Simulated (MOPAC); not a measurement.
**CBrCl2F (bromodichlorofluoromethane): PM6-D3**

Aim: the adiabatic ionisation energy of CBrCl2F (bromodichlorofluoromethane) at PM6-D3, from 2 runs. 

Program for the calculation: MOPAC 23.2.5.

7 further runs of the same task are left out: 7 set aside as unsound or not needed.

**The experiment to reproduce.**

From Active Thermochemical Tables, for the gas at 298.15 K: heat of formation -57.4 kcal/mol.

The runs below are set against these values where they give the same quantity.

## 1. The system as given

CBrCl2F: 5 atoms, total charge 0, spin state singlet. SMILES: `FC(Cl)(Cl)Br`. All atoms were displaced at random from a relaxed shape. The run starts from this shape.

Bond lengths: F1–C2 1.335 Å, C2–Cl3 1.763 Å, C2–Cl4 1.754 Å, C2–Br5 1.939 Å. Angles: F1–C2–Cl3 107.4°, F1–C2–Cl4 109.7°, F1–C2–Br5 107.2°, Cl3–C2–Cl4 111.6°, Cl3–C2–Br5 109.7°, Cl4–C2–Br5 111.0°.

## 2. A structure relaxation at PM6-D3

File cbrcl2f.mop:

```
pm6-d3 gradients precise disp cycles=300 gnorm=0.01 aux(precision=6) t=10m threads=1
CBrCl2F

F     -0.151101     0.067692     1.390730
C     -0.029726    -0.046349     0.066046
Cl     1.263066    -1.203492    -0.246553
Cl    -1.552873    -0.576250    -0.623259
Br     0.473803     1.696542    -0.617139
```

Launch:

```
$ mopac cbrcl2f.mop
```

cbrcl2f.out:

```text
MOPAC v23.2.5
PM6-D3 CALCULATION RESULTS
[...]
 *  GNORM      - EXIT WHEN GRADIENT NORM DROPS BELOW 0.010
[...]
           Empirical Formula: C F Cl2 Br  =     5 atoms
      MOLECULAR POINT GROUP   :   Cs
[...]
 CYCLE:     1 TIME:   0.008 TIME LEFT: 10.00M  GRAD.:    45.861 HEAT: -50.42099
[...]
 CYCLE:    15 TIME:   0.004 TIME LEFT: 10.00M  GRAD.:     0.009 HEAT: -51.99066
[...]
     SCF FIELD WAS ACHIEVED
[...]
                              SUM =        -51.99066 KCAL/MOL = FINAL HEAT OF FORMATION
          TOTAL ENERGY            =      -1330.25758 EV
          ELECTRONIC ENERGY       =      -3478.07124 EV
          CORE-CORE REPULSION     =       2147.81366 EV
          COSMO AREA              =        127.03 SQUARE ANGSTROMS
          COSMO VOLUME            =        119.35 CUBIC ANGSTROMS
          GRADIENT NORM           =          0.00923          =       0.00413 PER ATOM
          IONIZATION POTENTIAL    =         11.402487 EV
          HOMO LUMO ENERGIES (EV) =        -11.402 -2.071
          NO. OF FILLED LEVELS    =         16
          MOLECULAR WEIGHT        =        181.8194         POINT GROUP:  Cs
[...]
                             CARTESIAN COORDINATES
   1    F       -0.174174500     0.047325212     1.438157985
   2    C       -0.015779640    -0.032263322     0.091613894
   3   Cl        1.234783705    -1.227959762    -0.262545126
   4   Cl       -1.526664947    -0.600895405    -0.624525697
   5   Br        0.481028452     1.733726442    -0.638682161
           Empirical Formula: C F Cl2 Br  =     5 atoms
      MOLECULAR POINT GROUP   :   Cs
[...]
              NET ATOMIC CHARGES AND DIPOLE CONTRIBUTIONS
  ATOM NO.   TYPE          CHARGE      No. of ELECS.   s-Pop       p-Pop       d-Pop
    1          F          -0.108192        7.1082     1.97285     5.13534
    2          C           0.263648        3.7364     1.18616     2.55019
    3         Cl          -0.055370        7.0554     1.99247     5.05525     0.00765
    4         Cl          -0.055350        7.0553     1.99247     5.05523     0.00765
    5         Br          -0.044736        7.0447     1.99051     5.04667     0.00755
 DIPOLE           X         Y         Z       TOTAL
 POINT-CHG.     0.045     0.048    -0.258     0.267
 HYBRID         0.053     0.200    -0.055     0.214
 SUM            0.097     0.248    -0.313     0.411
[...]
 * JOB ENDED NORMALLY *
[...]
```

It took 0.08 s on 1 thread of Intel Xeon 6975P-C (Granite Rapids), shared host.

The path in brief:

| step | energy from the first frame kept (eV) | largest force (eV/Å) |
| --- | --- | --- |
| 0 | 0.0000 | 1.4719 |
| 1 | -0.0295 | 1.1205 |
| 2 | -0.0557 | 0.4646 |
| 3 | -0.0641 | 0.1712 |
| 4 | -0.0674 | 0.0741 |
| 5 | -0.0678 | 0.0353 |
| 6 | -0.0680 | 0.0188 |
| 7 | -0.0680 | 0.0146 |
| 8 | -0.0681 | 0.0077 |
| 9 | -0.0681 | 0.0033 |
| 10 | -0.0681 | 0.0028 |
| 11 | -0.0681 | 0.0020 |
| 12 | -0.0681 | 0.0010 |
| 13 | -0.0681 | 0.0005 |
| 14 | -0.0681 | 0.0003 |

After the run. Bond lengths: F1–C2 1.358 Å, C2–Cl3 1.766 Å, C2–Cl4 1.766 Å, C2–Br5 1.975 Å. Angles: F1–C2–Cl3 108.7°, F1–C2–Cl4 108.7°, F1–C2–Br5 110.1°, Cl3–C2–Cl4 107.8°, Cl3–C2–Br5 110.7°, Cl4–C2–Br5 110.7°.

## 3. The doublet cation: a geometry optimisation at PM6-D3

File calc.mop:

```
PM6-D3 UHF DISP CYCLES=300 CHARGE=1 GNORM=0.05 DOUBLET AUX(PRECISION=6) T=10M THREADS=1
optimise of CBrCl2F

F -0.174175 1 0.047325 1 1.438158 1
C -0.015780 1 -0.032263 1 0.091614 1
Cl 1.234784 1 -1.227960 1 -0.262545 1
Cl -1.526665 1 -0.600895 1 -0.624526 1
Br 0.481028 1 1.733726 1 -0.638682 1
```

Launch:

```
$ mopac calc.mop
```

calc.out:

```text
MOPAC v23.2.5
PM6-D3 CALCULATION RESULTS
[...]
 *  GNORM      - EXIT WHEN GRADIENT NORM DROPS BELOW 0.050
[...]
           Empirical Formula: C F Cl2 Br  =     5 atoms
      MOLECULAR POINT GROUP   :   Cs
[...]
 CYCLE:     1 TIME:   0.008 TIME LEFT: 10.00M  GRAD.:    67.058 HEAT:  201.8965
[...]
 CYCLE:    36 TIME:   0.004 TIME LEFT: 10.00M  GRAD.:     0.041 HEAT:  187.2046
[...]
     SCF FIELD WAS ACHIEVED
[...]
                              SUM =        187.20459 KCAL/MOL = FINAL HEAT OF FORMATION
          TOTAL ENERGY            =      -1319.85496 EV
          ELECTRONIC ENERGY       =      -3350.37362 EV
          CORE-CORE REPULSION     =       2030.51865 EV
          COSMO AREA              =        137.98 SQUARE ANGSTROMS
          COSMO VOLUME            =        129.82 CUBIC ANGSTROMS
          GRADIENT NORM           =          0.04134          =       0.01849 PER ATOM
          IONIZATION POTENTIAL    =         14.940986 EV
          ALPHA SOMO LUMO (EV)    =        -15.491 -8.151
          BETA  SOMO LUMO (EV)    =        -14.941 -8.154
          NO. OF ALPHA ELECTRONS  =         16
          NO. OF BETA  ELECTRONS  =         15
          MOLECULAR WEIGHT        =        181.8194         POINT GROUP:  Cs
[...]
                             CARTESIAN COORDINATES
   1    F       -0.160240229     0.045687177     1.352089999
   2    C       -0.182571128    -0.693513321     0.261829924
   3   Cl        1.185516450    -1.457741238    -0.176528223
   4   Cl       -1.593963250    -0.847253405    -0.533274053
   5   Br        0.616544559     2.308055655    -0.780787842
           Empirical Formula: C F Cl2 Br  =     5 atoms
      MOLECULAR POINT GROUP   :   Cs
[...]
              NET ATOMIC CHARGES AND DIPOLE CONTRIBUTIONS
  ATOM NO.   TYPE          CHARGE      No. of ELECS.   s-Pop       p-Pop       d-Pop
    1          F           0.033960        6.9660     1.97178     4.99426
    2          C           0.198474        3.8015     1.22839     2.57313
    3         Cl           0.378182        6.6218     1.99084     4.62190     0.00908
    4         Cl           0.377967        6.6220     1.99083     4.62212     0.00908
    5         Br           0.011417        6.9886     1.99951     4.98792     0.00115
 DIPOLE           X         Y         Z       TOTAL
 POINT-CHG.    -1.687    -7.229     0.690     7.456
 HYBRID         0.034     0.151    -0.002     0.155
 SUM           -1.654    -7.078     0.687     7.301
[...]
                    (S**2)  =    0.751056
[...]
 * JOB ENDED NORMALLY *
[...]
```

It took 0.2 s on 1 thread of Intel Xeon 6975P-C (Granite Rapids), shared host.

The path in brief:

| step | energy from the first frame kept (eV) | largest force (eV/Å) |
| --- | --- | --- |
| 0 | 0.0000 | 2.5109 |
| 2 | -0.2233 | 2.0265 |
| 4 | -0.3201 | 0.5974 |
| 6 | -0.4169 | 0.6937 |
| 8 | -0.5043 | 0.8411 |
| 10 | -0.6190 | 0.4243 |
| 12 | -0.6233 | 0.0869 |
| 14 | -0.6243 | 0.0652 |
| 16 | -0.6257 | 0.0662 |
| 18 | -0.6331 | 0.2077 |
| 20 | -0.6354 | 0.0841 |
| 22 | -0.6356 | 0.0354 |
| 24 | -0.6359 | 0.0265 |
| 26 | -0.6366 | 0.0533 |
| 28 | -0.6370 | 0.0143 |
| 30 | -0.6371 | 0.0034 |
| 32 | -0.6371 | 0.0030 |
| 34 | -0.6371 | 0.0015 |
| 35 | -0.6371 | 0.0011 |

After the run. Bond lengths: F1–C2 1.317 Å, C2–Cl3 1.627 Å, C2–Cl4 1.627 Å. Angles: F1–C2–Cl3 118.2°, F1–C2–Cl4 118.2°, Cl3–C2–Cl4 123.6°. A long bond or contact: C2–Br5 3.276 Å.

## 4. Outcome

Level: PM6-D3.

```
                                                               quantity           value
                                 run 1, PM6-D3: total energy at the end    -48.88606 Eh
                                           run 1, PM6-D3: dipole moment          0.41 D
                                             run 1, PM6-D3: HOMO energy       -11.40 eV
                                             run 1, PM6-D3: LUMO energy        -2.07 eV
                                           run 1, PM6-D3: HOMO–LUMO gap         9.33 eV
                                       run 1, PM6-D3: dispersion energy    -3.78 kJ/mol
                                       run 1, PM6-D3: heat of formation  -52.0 kcal/mol
                                doublet cation: total energy at the end    -48.50378 Eh
                             doublet cation: HOMO energy (over α and β)       -14.94 eV
                             doublet cation: LUMO energy (over α and β)        -8.15 eV
                                      doublet cation: dispersion energy    -6.69 kJ/mol
                                      doublet cation: heat of formation  187.2 kcal/mol
                                                   doublet cation: ⟨S²⟩           0.751
adiabatic ionisation energy (to the doublet cation, no zero-point term)       10.372 eV
```

In words: The adiabatic ionisation energy (to the doublet cation, no zero-point term) is 10.37 eV (239 kcal/mol). The second species lost a bond as it relaxed, so this leads to another structure. The optimisation (run 1, PM6-D3) took 14 steps and changed the energy by -0.068 eV. The measured heat of formation at 298 K is -57.4 kcal/mol (Active Thermochemical Tables); the method is off by +5.4 kcal/mol. The optimisation (doublet cation) took 35 steps and changed the energy by -0.637 eV. Bonds broke or formed on the way.
